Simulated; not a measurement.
# HfBe4Cl2: one candidate of a structure search, part 2 of 2

The task: take a trial cell of HfBe4Cl2 to zero force and stress.

DFT PBE, scalar-relativistic, plane waves, PAW.

## Step 4: Full relaxation

The end of the coarse run is made exact in the group found at a tolerance of 0.06 Å and reduced to its primitive cell.

input.yaml reads:

```yaml
crystal:
  lattice:
    - [5.9538425665, 0.0, 0.0]
    - [0.0, 5.9538425665, 0.0]
    - [0.0, 0.0, 3.2404579569]
  atoms:
    - { symbol: Hf, position: [0.0, 0.0, 0.0] }
    - { symbol: Be, position: [0.3150375218, 0.6849624782, 0.0] }
    - { symbol: Be, position: [0.3150375218, 0.3150375218, 0.0] }
    - { symbol: Be, position: [0.6849624782, 0.6849624782, 0.0] }
    - { symbol: Be, position: [0.6849624782, 0.3150375218, 0.0] }
    - { symbol: Cl, position: [0.0, 0.5, 0.5] }
    - { symbol: Cl, position: [0.5, 0.0, 0.5] }
basis:
  ecutwfc: 420
kpoints:
  mp_grid: { grid: [6, 6, 12] }
hamiltonian:
  xc: pbe
scf:
  occupations: { method: gaussian, width: 0.1 }
output:
  forces: true
  stress: true
  eigenvalues: true
  write_density: true
  write_potential: true
  elf: true
  volumetric_format: npy
relax:
  adjacent_minimum: "off"
  f_tol: 0.01
  max_steps: 80
  cell: { stress_tol: 0.05 }
```

Launch:

```
$ dft run input.yaml --threads 1 --pin off --max-ram 2048MiB --backend cpu --events-out ev --progress --plain --runs-dir out
```

The log of the run:

```text
Warning: RAYON_NUM_THREADS=1 ignored (pool sized by the plan → 1); use --threads N
Engine: dft, x86_64-unknown-linux-gnu
Pseudopotentials: kind: paw
Pseudopotential: Hf, paw, valence charge 26, recommended cutoff 420 eV (normal), Hf.paw
Pseudopotential: Be, paw, valence charge 2, recommended cutoff 420 eV (normal), Be.paw
Pseudopotential: Cl, paw, valence charge 7, recommended cutoff 420 eV (normal), Cl.paw
Functional definition: PBE
  parameter kappa = 0.804
  parameter beta = 0.06672455060314922
  exchange = pbe_x(kappa = kappa, mu = beta*pi^2/3)
  correlation = pbe_c(beta = beta)
Crystal: 7 atoms, lattice volume = 114.869 Å³
Basis set: ecut = 420 eV, 2251 PW (Γ), exchange–correlation on 80×80×48 points (8 copies of the dense FFT grid, shifted against one another)
Bands: 31, of which v1, the nominal top of the filled ones, is band 24 counted from 1 (23 counted from 0)
Symmetry: 16 space group operations
Space group: P4/mmm (ITA 123), of the structure as read, at distance tolerance 4.9e-5 Å
k-points: 70 of 432
Non-local potential: Hf, projectors of the file, l = 0: 3, l = 1: 2, l = 2: 2, l = 3: 3
Non-local potential: Be, projectors of the file, l = 0: 2, l = 1: 2, l = 2: 1
Non-local potential: Cl, projectors of the file, l = 0: 2, l = 1: 2, l = 2: 2
PAW form: soft (Blöchl's): semilocal exchange-correlation on the pseudo side does not see the compensation charge
PAW one-centre angular grid: Hf, 590 points (default); XC on 64 Gauss nodes
PAW one-centre angular grid: Be, 110 points (default); XC on 64 Gauss nodes
PAW one-centre angular grid: Cl, 110 points (default); XC on 64 Gauss nodes
Initial density: superposition of atomic densities (neutral atoms: chi_scale 0, normalization atom), corrected by the library's trained network
Initial wavefunctions: pseudopotential atomic-orbital guess
Functional: x = pbe(κ = 0.804, μ = 0.2195149727645171), c = pbe(β = 0.06672455060314922)
SCF iter   1: F=—  HF=-18244.363422 eV  |F-HF|=—  |Δ(HF+E_count)|=         —  Δρ=7.87e-3  dr2=3.35e-1  ethr=1.77e-3  ⟨swp⟩=5.7  Hψ=8947  notcnv=0
preconditioner: auto → Kerker (q_TF=auto, 2.359 Å⁻¹)  [metal: Δε(μ)=0.010 eV  Ē_g=9.845 eV  σ=0.100 eV  W_gap=0.06  n_scr=22 (ndim 8)  ℏωp=21.9 eV  f_vac=0.000  D(μ)=4.19/eV (n_scr^D=38)]
SCF iter   2: F=—  HF=-18244.336755 eV  |F-HF|=—  |Δ(HF+E_count)|=   2.67e-2  Δρ=2.76e-3  dr2=1.04e-2  ethr=6.99e-4  ⟨swp⟩=1.0  Hψ=2731  notcnv=0
SCF iter   3: F=—  HF=-18244.335654 eV  |F-HF|=—  |Δ(HF+E_count)|=   1.10e-3  Δρ=1.70e-3  dr2=4.68e-3  ethr=2.17e-5  ⟨swp⟩=2.0  Hψ=2576  notcnv=0
SCF iter   4: F=—  HF=-18244.335281 eV  |F-HF|=—  |Δ(HF+E_count)|=   3.72e-4  Δρ=8.29e-4  dr2=1.13e-3  ethr=9.75e-6  ⟨swp⟩=2.0  Hψ=3344  notcnv=0
SCF iter   5: F=—  HF=-18244.335054 eV  |F-HF|=—  |Δ(HF+E_count)|=   2.27e-4  Δρ=2.29e-4  dr2=6.49e-5  ethr=2.34e-6  ⟨swp⟩=2.0  Hψ=3318  notcnv=0
SCF iter   6: F=—  HF=-18244.334759 eV  |F-HF|=—  |Δ(HF+E_count)|=   2.95e-4  Δρ=5.41e-5  dr2=7.92e-6  ethr=1.35e-7  ⟨swp⟩=2.0  Hψ=3620  notcnv=0
SCF iter   7: F=—  HF=-18244.334758 eV  |F-HF|=—  |Δ(HF+E_count)|=   1.78e-7  Δρ=2.35e-5  dr2=1.20e-6  ethr=1.65e-8  ⟨swp⟩=2.6  Hψ=3793  notcnv=0
SCF iter   8: F=—  HF=-18244.334758 eV  |F-HF|=—  |Δ(HF+E_count)|=   9.59e-8  Δρ=6.14e-6  dr2=6.10e-8  ethr=2.08e-10  ⟨swp⟩=10.0  Hψ=15507  notcnv=0
SCF iter   9: F=-18244.334758 eV  HF=-18244.334758 eV  |F-HF|=2.06e-8  |Δ(HF+E_count)|=   1.85e-8  Δρ=2.41e-6  dr2=2.88e-8  ethr=1.27e-10  ⟨swp⟩=8.3  Hψ=13322  notcnv=0
SCF 1 converged in 9 iterations: F = -18244.334758 eV  dr2 = 2.88e-8
  Residual-converged pass: ⟨swp⟩=1.5  Hψ=2674  notcnv=0  max |occ|·‖R‖ = 7.0e-9 eV (tolerance 1.0e-8 eV)  dr2=2.88e-8  dr2_onsite=3.66e-9  max |Δocc| = 1.1e-11
relax step   1: F+E_penalty+E_count = -18244.33475842 eV  Δ(F+E_penalty+E_count) = +0.000e0 eV  max|allowed force component| = 1.006e-2 eV/Å  Δτ_max = 0.0000 Å  P = +0.301 GPa  Ω = 114.869 Å³  (9 SCF iters, dr2 threshold 1.00e-7 eV, accepted)
Crystal: 7 atoms, lattice volume = 116.071 Å³
Basis set: ecut = 420 eV, 2267 PW (Γ), exchange–correlation on 80×80×48 points (8 copies of the dense FFT grid, shifted against one another)
Initial density: handed on by an earlier stage of this run
Initial wavefunctions: those handed on with the density
iter 1 solved again at ethr=8.73e-5 eV; its pass at ethr=3.10e-3 eV (dr2=4.19e-2 eV) is discarded
SCF iter   1: F=—  HF=-18244.341307 eV  |F-HF|=—  |Δ(HF+E_count)|=         —  Δρ=2.69e-3  dr2=4.11e-2  ethr=8.73e-5  ⟨swp⟩=1.0  Hψ=8103  notcnv=0
preconditioner: auto → Kerker (q_TF=auto, 2.355 Å⁻¹)  [metal: Δε(μ)=0.013 eV  Ē_g=9.787 eV  σ=0.100 eV  W_gap=0.07  n_scr=22 (ndim 8)  ℏωp=21.8 eV  f_vac=0.000  D(μ)=4.33/eV (n_scr^D=38)]
SCF iter   2: F=—  HF=-18244.336578 eV  |F-HF|=—  |Δ(HF+E_count)|=   4.73e-3  Δρ=6.02e-4  dr2=1.31e-3  ethr=8.56e-5  ⟨swp⟩=1.8  Hψ=2247  notcnv=0
SCF iter   3: F=—  HF=-18244.336241 eV  |F-HF|=—  |Δ(HF+E_count)|=   3.36e-4  Δρ=3.57e-4  dr2=3.45e-4  ethr=2.73e-6  ⟨swp⟩=2.0  Hψ=2761  notcnv=0
SCF iter   4: F=—  HF=-18244.335883 eV  |F-HF|=—  |Δ(HF+E_count)|=   3.58e-4  Δρ=2.59e-4  dr2=1.29e-4  ethr=7.20e-7  ⟨swp⟩=2.0  Hψ=3399  notcnv=0
SCF iter   5: F=—  HF=-18244.335857 eV  |F-HF|=—  |Δ(HF+E_count)|=   2.65e-5  Δρ=4.83e-5  dr2=5.97e-6  ethr=2.70e-7  ⟨swp⟩=2.4  Hψ=3168  notcnv=0
SCF iter   6: F=—  HF=-18244.335856 eV  |F-HF|=—  |Δ(HF+E_count)|=   6.14e-7  Δρ=1.31e-5  dr2=2.75e-7  ethr=9.53e-10  ⟨swp⟩=6.7  Hψ=14513  notcnv=0
SCF iter   7: F=-18244.335856 eV  HF=-18244.335856 eV  |F-HF|=9.11e-9  |Δ(HF+E_count)|=   8.72e-8  Δρ=3.45e-6  dr2=2.38e-8  ethr=5.73e-10  ⟨swp⟩=7.8  Hψ=12847  notcnv=0
the search or the solves at the SCF's close seem to have found levels that the self-consistency loop had missed (the run counts 2). By its estimate they hold under 1e-12 electrons; where the run keeps them, the occupations were computed again with them
SCF 2 converged in 7 iterations: F = -18244.335856 eV  dr2 = 2.38e-8
relax step   2: F+E_penalty+E_count = -18244.33585591 eV  Δ(F+E_penalty+E_count) = -1.097e-3 eV  max|allowed force component| = 7.972e-3 eV/Å  Δτ_max = 0.0027 Å  P = -0.095 GPa  Ω = 116.071 Å³  energy of the carried Pulay correction = -1.243e-4 eV  (7 SCF iters, dr2 threshold 4.58e-7 eV, accepted)
Crystal: 7 atoms, lattice volume = 115.948 Å³
iter 1 solved again at ethr=1.83e-6 eV; its pass at ethr=3.10e-3 eV (dr2=8.79e-4 eV) is discarded
SCF iter   1: F=—  HF=-18244.336440 eV  |F-HF|=—  |Δ(HF+E_count)|=         —  Δρ=4.31e-4  dr2=8.75e-4  ethr=1.83e-6  ⟨swp⟩=2.3  Hψ=8857  notcnv=0
preconditioner: auto → Kerker (q_TF=auto, 2.355 Å⁻¹)  [metal: Δε(μ)=0.011 eV  Ē_g=9.792 eV  σ=0.100 eV  W_gap=0.06  n_scr=22 (ndim 8)  ℏωp=21.8 eV  f_vac=0.000  D(μ)=4.36/eV (n_scr^D=38)]
SCF iter   2: F=—  HF=-18244.336337 eV  |F-HF|=—  |Δ(HF+E_count)|=   1.03e-4  Δρ=1.64e-4  dr2=6.03e-5  ethr=1.82e-6  ⟨swp⟩=1.9  Hψ=2253  notcnv=0
SCF iter   3: F=—  HF=-18244.336032 eV  |F-HF|=—  |Δ(HF+E_count)|=   3.05e-4  Δρ=8.47e-5  dr2=1.90e-5  ethr=1.26e-7  ⟨swp⟩=2.0  Hψ=2888  notcnv=0
SCF iter   4: F=—  HF=-18244.336023 eV  |F-HF|=—  |Δ(HF+E_count)|=   9.46e-6  Δρ=4.52e-5  dr2=3.88e-6  ethr=3.97e-8  ⟨swp⟩=2.1  Hψ=3552  notcnv=0
SCF iter   5: F=—  HF=-18244.336022 eV  |F-HF|=—  |Δ(HF+E_count)|=   1.08e-6  Δρ=1.39e-5  dr2=3.17e-7  ethr=8.08e-9  ⟨swp⟩=2.1  Hψ=3279  notcnv=0
SCF iter   6: F=—  HF=-18244.336022 eV  |F-HF|=—  |Δ(HF+E_count)|=   4.82e-8  Δρ=4.76e-6  dr2=5.75e-8  ethr=1.11e-10  ⟨swp⟩=7.3  Hψ=12402  notcnv=0
SCF iter   7: F=-18244.336022 eV  HF=-18244.336022 eV  |F-HF|=2.96e-9  |Δ(HF+E_count)|=   4.19e-9  Δρ=1.26e-6  dr2=4.42e-9  ethr=1.11e-10  ⟨swp⟩=7.0  Hψ=11361  notcnv=0
the search or the solves at the SCF's close seem to have found levels that the self-consistency loop had missed (the run counts 1). By its estimate they hold under 1e-12 electrons; where the run keeps them, the occupations were computed again with them
SCF 3 converged in 7 iterations: F = -18244.336022 eV  dr2 = 4.42e-9
relax step   3: F+E_penalty+E_count = -18244.33602155 eV  Δ(F+E_penalty+E_count) = -1.656e-4 eV  max|allowed force component| = 3.789e-3 eV/Å  Δτ_max = 0.0018 Å  P = -0.011 GPa  Ω = 115.948 Å³  energy of the carried Pulay correction = -1.116e-4 eV  (7 SCF iters, dr2 threshold 5.33e-8 eV, accepted)
Initial wavefunctions: pseudopotential atomic-orbital guess (no wavefunctions were taken with the density)
iter 1 solved again at ethr=9.94e-6 eV; its pass at ethr=3.10e-3 eV (dr2=4.77e-3 eV) is discarded
SCF iter   1: F=—  HF=-18244.336409 eV  |F-HF|=—  |Δ(HF+E_count)|=         —  Δρ=8.67e-6  dr2=3.35e-8  ethr=9.94e-6  ⟨swp⟩=2.0  Hψ=12191  notcnv=0
eigensolver tolerance schedule: the retry pair's looser diagonalisation over-reported the residual by 142311.29 of it (diagonalisation noise at an unbounded share of the residual, at the tolerance the schedule requests for it); recorded, not acted on — ethr = c·dr2/N_el stays at c = 1.0e-1
preconditioner: auto → Kerker (q_TF=auto, 2.355 Å⁻¹)  [metal: Δε(μ)=0.012 eV  Ē_g=9.791 eV  σ=0.100 eV  W_gap=0.07  n_scr=22 (ndim 8)  ℏωp=21.8 eV  f_vac=0.000  D(μ)=4.36/eV (n_scr^D=38)]
SCF iter   2: F=—  HF=-18244.336125 eV  |F-HF|=—  |Δ(HF+E_count)|=   2.84e-4  Δρ=5.87e-6  dr2=5.48e-8  ethr=6.99e-11  ⟨swp⟩=3.3  Hψ=5596  notcnv=0
SCF iter   3: F=—  HF=-18244.336125 eV  |F-HF|=—  |Δ(HF+E_count)|=   9.28e-9  Δρ=3.66e-6  dr2=9.38e-9  ethr=6.99e-11  ⟨swp⟩=2.0  Hψ=3382  notcnv=0
SCF iter   4: F=—  HF=-18244.336125 eV  |F-HF|=—  |Δ(HF+E_count)|=   2.37e-8  Δρ=1.03e-6  dr2=2.68e-9  ethr=1.95e-11  ⟨swp⟩=2.0  Hψ=3789  notcnv=0
SCF iter   5: F=—  HF=-18244.336125 eV  |F-HF|=—  |Δ(HF+E_count)|=  2.69e-10  Δρ=4.19e-7  dr2=3.04e-10  ethr=5.58e-12  ⟨swp⟩=1.2  Hψ=2184  notcnv=0
SCF iter   6: F=-18244.336125 eV  HF=-18244.336125 eV  |F-HF|=7.28e-12  |Δ(HF+E_count)|=  1.46e-11  Δρ=1.14e-7  dr2=3.40e-11  ethr=1.00e-12  ⟨swp⟩=4.0  Hψ=9793  notcnv=0
SCF 4 converged in 6 iterations: F = -18244.336125 eV  dr2 = 3.40e-11
relax step   4: F+E_penalty+E_count = -18244.33612510 eV  Δ(F+E_penalty+E_count) = -1.035e-4 eV  max|allowed force component| = 3.793e-3 eV/Å  Δτ_max = 0.0000 Å  P = -0.010 GPa  Ω = 115.948 Å³  stress off target by 1.31e-2 GPa  SCF on the basis re-selected at this cell (its energy is not comparable with the rows above)  (6 SCF iters)
basis re-selected at this cell: Δ(F+E_penalty+E_count) = -1.035e-4 eV, ΔP = +0.001 GPa vs the last step (what re-selecting the basis moved, of the pressure what is left beyond the Pulay correction that the steps carried, after the strain that the cell walked since its last selection, with what the two solves' SCF thresholds leave and, on support functions, any second-order correction that the steps lacked; it is no measure of the basis error at this ecutwfc). This SCF's stress stands 1.31e-2 GPa from its target on what of the cell is left free (relax.cell.stress_tol is 5.00e-2 GPa) and its largest allowed force component is 3.79e-3 eV/Å (relax.f_tol is 1.00e-2 eV/Å): within both
SCF converged after 6 iterations
Free energy (F): -18244.336125 eV
Harris-Foulkes:  -18244.336125 eV  (|F-HF|=7.28e-12)
Internal energy: -18244.314310 eV  (E = F + TS)
E sigma→0 (E₀):  -18244.325217 eV
Entropy (-TS):   -0.021816 eV (-3.117 meV/atom)
Fermi energy:    8.371220 eV
--- Per-component energies (eV) ---
  E_band       = -242.301815
  E_kinetic    = 808.301177
  E_local      = -8629.339571  (includes V_loc(G=0)·N_el)
  E_nonlocal   = -1165.078201
  E_hartree    = 3950.344066
  E_xc         = -584.355742
  E_vxc        = -581.628598  (∫ρ·V_xc dr)
  E_paw        = -8482.602074  (= ΣΔE_a)
  E_vpaw       = 1424.755100  (= ΣTr[D̂ρ^β])
  E_aug_tail   = 0.000187  (compensation charges beyond the density's cutoff)
  E_ewald      = -4141.584152
  E_smearing   = -0.021816  (= −TS)
  E_closure    = -0.000000  (closes the sum)
  Σ components = -18244.336125   (vs F -18244.336125, Δ=0.00e0)
--- Forces (eV/Å), atoms counted from 1 ---
  atom   1  Hf     0.00000000     0.00000000     0.00000000
  atom   2  Be     0.00379332    -0.00379332     0.00000000
  atom   3  Be     0.00379332     0.00379332    -0.00000000
  atom   4  Be    -0.00379332    -0.00379332     0.00000000
  atom   5  Be    -0.00379332     0.00379332    -0.00000000
  atom   6  Cl     0.00000000     0.00000000     0.00000000
  atom   7  Cl     0.00000000     0.00000000     0.00000000
  max |Σ_I F_I| component: 1.73e-18 eV/Å
--- Stress (GPa, compression-positive) ---
       -0.013053      -0.000000       0.000000
       -0.000000      -0.013053      -0.000000
        0.000000      -0.000000      -0.003866
  P = ⅓ Tr σ = -0.0100 GPa (-0.100 kbar)
--- Band table (eV; the first three rows and the last of 70) ---
  k-point 0: bands = ["-54.0961", "-22.7413", "-22.7413", "-22.5873", "-9.0335", "-8.8456", "-4.1245", "-4.1014", "-4.1014", "-4.0768", "-4.0602", "-4.0602", "-4.0487", "1.2404", "1.2404", "2.5748", "2.5748", "2.7696", "4.3062", "4.6020", "4.6524", "6.0829", "7.4319", "8.2177", "9.6524", "9.6524", "10.5278", "10.9043", "10.9043", "10.9819", "10.9819"]
  k-point 1: bands = ["-54.0952", "-22.7392", "-22.7392", "-22.6080", "-8.9985", "-8.8124", "-4.1248", "-4.1004", "-4.1004", "-4.0773", "-4.0598", "-4.0598", "-4.0512", "1.2949", "1.2949", "2.6164", "2.6164", "2.6910", "4.0565", "4.2161", "4.9200", "6.1476", "7.6374", "8.5548", "9.4863", "9.4863", "10.6025", "10.7500", "10.7500", "10.9172", "10.9172"]
  k-point 2: bands = ["-54.0928", "-22.7335", "-22.7335", "-22.6642", "-8.9004", "-8.7194", "-4.1256", "-4.0976", "-4.0976", "-4.0785", "-4.0587", "-4.0587", "-4.0578", "1.4517", "1.4517", "2.3155", "2.7355", "2.7355", "3.3910", "3.9076", "5.4176", "6.3376", "8.1352", "8.9915", "8.9915", "9.2231", "10.4042", "10.4042", "10.7159", "10.7159", "10.8331"]
  k-point 69: bands = ["-54.0830", "-22.8886", "-22.7102", "-22.7102", "-8.3746", "-8.3746", "-4.1317", "-4.0879", "-4.0879", "-4.0837", "-4.0829", "-4.0524", "-4.0524", "1.0101", "1.0101", "1.9185", "2.5196", "3.4984", "3.6698", "3.9231", "5.5181", "7.5205", "7.6281", "7.6281", "8.4787", "8.9182", "9.7419", "9.7419", "9.8678", "10.5103", "10.5103"]
--- Relaxed structure (3 steps of the walk, 3 accepted, 1 SCFs on fresh bases) ---
  F+E_penalty+E_count = -18244.33612510 eV   max|allowed force component| = 3.793e-3 eV/Å   (the final SCF, on the basis selected at the relaxed cell)
  cell:  # Å, volume = 115.9478 Å³
    - [5.957009194532329, 8.845765156352753e-35, 9.693484317169893e-34]
    - [-2.9485883854509174e-35, 5.957009194532329, -3.538306062541101e-34]
    - [5.2758076880295926e-34, -1.9257701066571897e-34, 3.2674287435389764]
  atoms:
    - { symbol: Hf, position: [-1.0405785702986323e-20, 1.0405785702985894e-20, 5.969921139712499e-37] }
    - { symbol: Be, position: [0.31514942023154496, 0.6848505797684552, -1.7047441476734512e-35] }
    - { symbol: Be, position: [0.31514942023154496, 0.31514942023154496, 1.445384240381497e-34] }
    - { symbol: Be, position: [0.6848505797684552, 0.6848505797684552, -9.319710223662253e-35] }
    - { symbol: Be, position: [0.6848505797684552, 0.31514942023154496, 5.538760168511012e-35] }
    - { symbol: Cl, position: [-1.0405785702985545e-20, 0.5, 0.5000000000000001] }
    - { symbol: Cl, position: [0.5, 1.0405785702985908e-20, 0.5000000000000001] }
```

It took 40 s on 1 thread of Intel Xeon Platinum 8559C (Emerald Rapids), shared host; peak memory 0.59 GiB.

Step by step:

```csv
step,energy from step 1 (eV/cell),largest force component (eV/Å),pressure (GPa),volume (Å³)
1,0.0000,0.0101,0.30,114.87
2,-0.0011,0.0080,-0.10,116.07
3,-0.0013,0.0038,-0.01,115.95
4,-0.0014,0.0038,-0.01,115.95
```

Step 1 is the start. Step 4 repeats the geometry before it on a plane-wave basis chosen anew for that cell, so its energy need not be comparable with the rows above.

|  | before | after | change |
| --- | --- | --- | --- |
| a (Å) | 5.954 | 5.957 | +0.1 % |
| b (Å) | 5.954 | 5.957 | +0.1 % |
| c (Å) | 3.240 | 3.267 | +0.8 % |
| volume (Å³/atom) | 16.41 | 16.56 | +0.9 % |
| shortest distance (Å) | 2.202 | 2.202 | 0.0 % |
| space group (0.01 Å) | P4/mmm | P4/mmm | same |

The run keeps the 16 symmetry operations of the start, so it could not have lowered the symmetry.

Density in a lattice plane of the grid's cell (edges 5.96 and 5.96 Å, at 0.000 of the third edge), which holds Hf and Be.

Ten even steps from '0' (0.06 e/Å³) to '9' (35.62 e/Å³):
```
652000000000000000000025
210000000000000000000001
000000000000000000000000
000000000000000000000000
000000000000000000000000
000000000000000000000000
000000000000000000000000
000000000000000000000000
000000000000000000000000
000000000000000000000000
000000000000000000000000
000000000000000000000000
000000000000000000000000
000000000000000000000000
000000000000000000000000
000000000000000000000000
000000000000000000000000
210000000000000000000001
652000000000000000000025
973100000000000000000137
```
Columns run along the first of these edges and rows up along the second, over one cell in 24 and 20 even steps from the bottom left corner. Atoms in the plane (fractional): Hf at (1.00, 0.00), Be at (0.32, 0.68), Be at (0.32, 0.32), Be at (0.68, 0.68), Be at (0.68, 0.32).

ELF in the same plane.

Ten even steps from '0' (0.00) to '9' (0.90):
```
998621221000000012212689
887544553111011135544578
444568875432223457886544
013699974455555447999631
014799620157875102699741
113675100058985000157631
012353100269996200135321
001244323689998632344210
000135788999899988753100
000136899998889999863100
000135788999899988753100
001244323689998632344210
012353100269996200135321
113675100058985000157631
014799620157875102699741
013699974455555447999631
444568875432223457886544
887544553111011135544578
998621221000000012212689
898620010000000001002689
```
Columns run along the first of these edges and rows up along the second, over one cell in 24 and 20 even steps from the bottom left corner. Atoms in the plane (fractional): Hf at (1.00, 0.00), Be at (0.32, 0.68), Be at (0.32, 0.32), Be at (0.68, 0.68), Be at (0.68, 0.32).

Both are smooth fields of the valence electrons: close to the nuclei they are not physical.

Outside the cores ELF peaks at 0.91 on the Be–Hf line, 1.0 Å from Be; 0.88 on the Be–Be line, 1.1 Å from Be; 0.87 in the shell around Cl, 0.7 Å from Cl.

## Step 5: Changing settings: symmetry.detect false, dispersion d4

input.yaml reads:

```yaml
crystal:
  lattice:
    - [5.9570091945, 0.0, 0.0]
    - [0.0, 5.9570091945, 0.0]
    - [0.0, 0.0, 3.2674287435]
  atoms:
    - { symbol: Hf, position: [0.0, 0.0, 0.0] }
    - { symbol: Be, position: [0.3151494202, 0.6848505798, 0.0] }
    - { symbol: Be, position: [0.3151494202, 0.3151494202, 0.0] }
    - { symbol: Be, position: [0.6848505798, 0.6848505798, 0.0] }
    - { symbol: Be, position: [0.6848505798, 0.3151494202, 0.0] }
    - { symbol: Cl, position: [0.0, 0.5, 0.5] }
    - { symbol: Cl, position: [0.5, 0.0, 0.5] }
  symmetry: { detect: false }
basis:
  ecutwfc: 420
kpoints:
  mp_grid: { grid: [6, 6, 12] }
hamiltonian:
  xc: pbe
  dispersion: d4
scf:
  occupations: { method: gaussian, width: 0.1 }
output:
  forces: true
  eigenvalues: true
  stress: true
```

Launch:

```
$ dft run input.yaml --threads 1 --pin off --max-ram 2048MiB --backend cpu --events-out ev --progress --plain --runs-dir out
```

The log of the run, cut to the lines that bear on the results:

```text
Warning: RAYON_NUM_THREADS=1 ignored (pool sized by the plan → 1); use --threads N
[...]
Pseudopotentials: kind: paw
Pseudopotential: Hf, paw, valence charge 26, recommended cutoff 420 eV (normal), Hf.paw
Pseudopotential: Be, paw, valence charge 2, recommended cutoff 420 eV (normal), Be.paw
Pseudopotential: Cl, paw, valence charge 7, recommended cutoff 420 eV (normal), Cl.paw
Functional definition: PBE
[...]
Crystal: 7 atoms, lattice volume = 115.948 Å³
[...]
  atom   4  Be    -0.01078154    -0.01078133     0.00000001
  atom   5  Be    -0.01078245     0.01078114    -0.00000001
  atom   6  Cl    -0.00000178     0.00000130    -0.00000000
  atom   7  Cl     0.00000151    -0.00000155    -0.00000000
[...]
--- Stress (GPa, compression-positive) ---
       -1.673306      -0.000005       0.000000
       -0.000005      -1.673306       0.000000
        0.000000       0.000000      -1.648395
  P = ⅓ Tr σ = -1.6650 GPa (-16.650 kbar)
--- Band table (eV; the first three rows and the last of 220) ---
[...]
```

Wall time 47 s (1 thread of Intel Xeon Platinum 8559C (Emerald Rapids), shared host); peak memory 0.86 GiB.

```tsv
run	ending	energy change	pressure (GPa)	gap (eV)	force (eV/Å)	cycles	time
step 4	converged	0	0.0	0.00	0.01	-	40 s
variant	converged	-171.7 meV/atom (offset of the dispersion model)	-1.7	0.00	0.02	9	47 s
```

Changing the use of symmetry and dispersion term moves the energy by -171.7 meV/atom, and the pressure goes from 0.0 to -1.7 GPa. The dispersion term adds attraction between atoms and pulls the pressure down.

## Step 6: Results

What follows sums up all 2 parts. Changes of volume or cell count from the first structure of part 1.

```
                                                              quantity                                                                      value
                                symmetry at the end (tolerance 0.05 Å)                                               space group P4/mmm (No. 123)
                                                     conventional cell  a = 5.957 Å, b = 5.957 Å, c = 3.267 Å, α = 90.00°, β = 90.00°, γ = 90.00°
                                                                volume                                                              16.56 Å³/atom
energy over the elements (uncorrected; H, N, O, F and Cl as molecules)                                                              +1.00 eV/atom
                                                       gap on the mesh                                                               none (metal)
```

In words: The space group P4/mmm (No. 123) is kept, and the volume per atom grows by 9.0 % from the first guess. With a positive formation energy it can't be a ground state. No finished test with a distortion of lower symmetry is shown, so the end may be a saddle point. Spin-orbit coupling is left out for Hf.
